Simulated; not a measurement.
Write the native input for the program that does the following.

```yaml
Task: relaxation of cell and atoms
Functional: r2SCAN
Dispersion: D3(BJ)-ATM
Potentials_or_basis: built-in PAW
Cutoff: "500 eV (not typed: the program's choice for these potentials)"
k_mesh: 11 × 11 × 6
Occupations: fermi-dirac, width 0.05 eV
Spin: no spin polarisation
```

The system is MoRu.

```
Ru Mo
1.0
     2.77741    0.00000    0.00000
    -1.38871    2.40531    0.00000
     0.00000    0.00000    4.46371
Ru Mo
1 1
Direct
  0.33333 0.66667 0.50000
  0.66667 0.33333 0.00000
```

The cell comes from a database or a generator and needn't be the stable form of this composition.

One way to write it, as run:

input.yaml

```yaml
crystal:
  lattice:
    - [2.777414796, 0.0, 0.0]
    - [-1.388707398, 2.4053117702, 0.0]
    - [0.0, 0.0, 4.463707]
  atoms:
    - { symbol: Ru, position: [0.3333333333, 0.6666666667, 0.5] }
    - { symbol: Mo, position: [0.6666666667, 0.3333333333, 0.0] }
hamiltonian:
  xc: r2scan
  pseudopotentials: { kind: paw }
  dispersion: d3bjatm
kpoints:
  mp_grid: { grid: [11, 11, 6] }
scf:
  occupations: { method: fermi_dirac, width: 0.05 }
output:
  forces: true
  stress: true
  eigenvalues: true
relax:
  f_tol: 0.01
  max_steps: 40
  cell: { stress_tol: 0.05 }
```

Potentials or basis: built-in PAW.

Run with:

```console
$ dft run input.yaml --threads 2 --pin off --max-ram 5632MiB --backend cpu --events-out ev --progress --plain --runs-dir out
```

Results of the run:

```json
{"Relaxed volume": "14.45 Å³/atom", "Relaxed cell": "a = 2.753 Å, b = 2.753 Å, c = 4.401 Å, α = 90.00°, β = 90.00°, γ = 120.00°", "Space group after relaxing (to 0.05 Å)": "P-6m2 (No. 187)", "Energy gained by relaxing": "13.6 meV/atom", "Ionic steps": "5", "Pressure after relaxing": "0.0 GPa", "Band gap on the k mesh": "none (metal or under the smearing width)"}
```

Caveat: the plane-wave basis is chosen anew once the cell has moved, so the energies of steps on either side of that aren't comparable; pairwise dispersion overbinds metals, which lowers pressure and volume; the PAW data sets come from PBE, with cores solved anew for the run's functional, which leaves a small shift of forces and pressure.

It took 26 s on 2 threads of Arm Neoverse V2 (shared host), peak memory 0.45 GiB.
